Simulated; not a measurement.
# (FSi)4O6 adamantane (Si₄O₆F₄): trial inputs and their diagnosis

Aim: try 2 inputs for (FSi)4O6 adamantane (Si₄O₆F₄) as typed, read how each ends, and find what has to change.

Program: an electronic-structure code, Gaussian basis. Level of theory: the settings change from run to run. These are calculated values, not measurements.

4 further runs of the same task are left out: 3 that didn't finish, 1 set aside as unsound or not needed. Runs told in other sessions of the task aren't counted.

## (1) The molecule

The geometry comes from an earlier relaxation with PBE-D4/def2-SVP; it is a stationary point, not always the lowest conformer.

14 atoms, charge 0, spin multiplicity 1.

Atoms are counted from 1 here; the program's logs count them from 0.

Bond lengths: Si1–F2 1.598 Å, Si1–O3 1.675 Å, Si1–O9 1.675 Å, Si1–O13 1.675 Å, O3–Si4 1.675 Å, Si4–F5 1.598 Å, Si4–O6 1.675 Å, Si4–O14 1.675 Å, O6–Si7 1.675 Å, Si7–F8 1.598 Å, Si7–O9 1.675 Å, Si7–O10 1.675 Å, O10–Si11 1.675 Å, Si11–F12 1.598 Å, Si11–O13 1.675 Å, Si11–O14 1.675 Å. Angles: F2–Si1–O3 111.9°, F2–Si1–O9 111.9°, F2–Si1–O13 111.9°, O3–Si1–O9 107.0°, O3–Si1–O13 107.0°, O9–Si1–O13 107.0°, Si1–O3–Si4 114.3°, O3–Si4–F5 111.9°, O3–Si4–O6 107.0°, O3–Si4–O14 107.0°, F5–Si4–O6 111.9°, F5–Si4–O14 111.9°, O6–Si4–O14 107.0°, Si4–O6–Si7 114.3°, O6–Si7–F8 111.9°, O6–Si7–O9 107.0°, O6–Si7–O10 107.0°, F8–Si7–O9 111.9° and more.

## (2) Attempt 1

The input, in.yaml:

```yaml
crystal:
  periodic: [false, false, false]
  atoms:
    - {symbol: Si, position_ang: [-0.448253, 1.528370, 0.299268]}
    - {symbol: F, position_ang: [-0.993641, 3.092825, 0.572740]}
    - {symbol: O, position_ang: [0.110347, 1.478007, -1.246132]}
    - {symbol: Si, position_ang: [0.692883, -0.013680, -1.706260]}
    - {symbol: F, position_ang: [1.127114, -0.215332, -2.998520]}
    - {symbol: O, position_ang: [1.758651, -0.452737, -0.450538]}
    - {symbol: Si, position_ang: [1.116494, -0.491835, 1.092422]}
    - {symbol: F, position_ang: [2.306776, -0.869015, 2.192765]}
    - {symbol: O, position_ang: [0.627283, 1.288453, 1.366737]}
    - {symbol: O, position_ang: [-0.111977, -1.404244, 1.237945]}
    - {symbol: Si, position_ang: [-1.323065, -1.041998, 0.013416]}
    - {symbol: F, position_ang: [-2.412438, -1.964741, 0.326472]}
    - {symbol: O, position_ang: [-1.714280, 0.597275, 0.457624]}
    - {symbol: O, position_ang: [-0.763578, -1.088649, -1.248650]}
basis:
  gaussian: {orbitals: x2c-TZVPPall}
total_charge: 1
magnetization: {spin_polarized: true, initial_magnetization: 1}
hamiltonian: {xc: {name: PBE0}, pseudopotentials: {relativity: none}}
scf: {omitted_lower_state_checks: [starts]}
output: {forces: true}
```

Started as:

```
> dft run in.yaml --threads 4 --pin off --events-out ev --progress --plain --max-ram 6963MiB
```

Log:

```text
Functional definition: PBE0
  name "PBE0"
  cite "Adamo & Barone, J. Chem. Phys. 110, 6158 (1999) doi:10.1063/1.478522"
  cite "Perdew, Burke & Ernzerhof, Phys. Rev. Lett. 77, 3865 (1996) doi:10.1103/PhysRevLett.77.3865"
  parent pbe
  parameter a = 0.25
  parameter kappa = 0.804
  parameter beta = 0.06672455060314922
  exchange = (1 - a)*pbe_x(kappa = kappa, mu = beta*pi^2/3) + a*exact_x
  correlation = pbe_c(beta = beta)
these checks for a lower state are left out or cut short: starts
2738 factors; their error is unknown
the host lacks memory for fits, so the integrals are decomposed
3022 factors; integrals over basis functions are off by at most 1.2e-3 eV
Error: with its mean field the run needs 7.27 GiB of memory, and 6.79 GiB are given
refused for memory
```

Run time: 9.5 s. Hardware: 4 threads of Arm Neoverse V2, shared host; peak memory 1.8 GiB.

What is wrong: The line that matters: «with its mean field the run needs 7.27 GiB of memory, and 6.79 GiB are given» The run needs more memory than it was given. It asks for 7.27 GiB, and 6.79 GiB are there. The input also asks for charge 1 and multiplicity 2, not those of the species named; set them back first. Its coordinates are also moved off the relaxed structure.

## (3) Attempt 2

The input, in.yaml:

```yaml
crystal:
  periodic: [false, false, false]
  atoms:
    - {symbol: Si, position_ang: [-0.481595, 1.630604, 0.278587]}
    - {symbol: F, position_ang: [-0.928268, 3.143037, 0.536982]}
    - {symbol: O, position_ang: [0.102559, 1.409558, -1.275497]}
    - {symbol: Si, position_ang: [0.588767, -0.157593, -1.611503]}
    - {symbol: F, position_ang: [1.134846, -0.303825, -3.106210]}
    - {symbol: O, position_ang: [1.754951, -0.561177, -0.479067]}
    - {symbol: Si, position_ang: [1.245176, -0.428843, 1.110865]}
    - {symbol: F, position_ang: [2.400106, -0.826595, 2.141235]}
    - {symbol: O, position_ang: [0.730685, 1.149992, 1.329610]}
    - {symbol: O, position_ang: [-0.102554, -1.409550, 1.275493]}
    - {symbol: Si, position_ang: [-1.352346, -1.044154, 0.222032]}
    - {symbol: F, position_ang: [-2.606684, -2.012629, 0.428005]}
    - {symbol: O, position_ang: [-1.754948, 0.561190, 0.479060]}
    - {symbol: O, position_ang: [-0.730693, -1.149985, -1.329612]}
basis:
  gaussian: {orbitals: cc-pVTZ-DK}
hamiltonian: {xc: {name: PBE0}}
outputs: {forces: true}
output: {forces: true}
```

Launched as before.

Log:

```text
Error: YAML parse error: error: line 21 column 1: unknown field `outputs`, expected one of crystal, accuracy, basis, kpoints, hamiltonian, magnetization, projection, total_charge, correlation, batch, efield, external_charges, scf, relax, neb, saddle, md, ramp, phonons, dielectric, real_time, elastic, magnetic_configurations, gw, evaluate, workflow, output, checkpoint, execution
  --> <input>:21:1
   |
19 |   gaussian: {orbitals: cc-pVTZ-DK}
20 | hamiltonian: {xc: {name: PBE0}}
21 | outputs: {forces: true}
   | ^ unknown field `outputs`, expected one of crystal, accuracy, basis, kpoints, hamiltonian, magnetization, projection, total_charge, correlation, batch, efield, external_charges, scf, relax, neb, saddle, md, ramp, phonons, dielectric, real_time, elastic, magnetic_configurations, gw, evaluate, workflow, output, checkpoint, execution
22 | output: {forces: true}
   |
```

Wall time 0.05 s (4 threads of Arm Neoverse V2, shared host).

**Diagnosis.** Refused before any calculation. The input holds a key that doesn't belong there. 

## (4) How the tries ended

```csv
attempt,level,ended,cause,time
1,PBE0/x2c-TZVPPall,refused,the run needs more memory than it was given,9.5 s
2,PBE0/cc-pVTZ-DK,refused,the input holds a key that doesn't belong there,0.05 s
```

**Reading.** 2 refused.
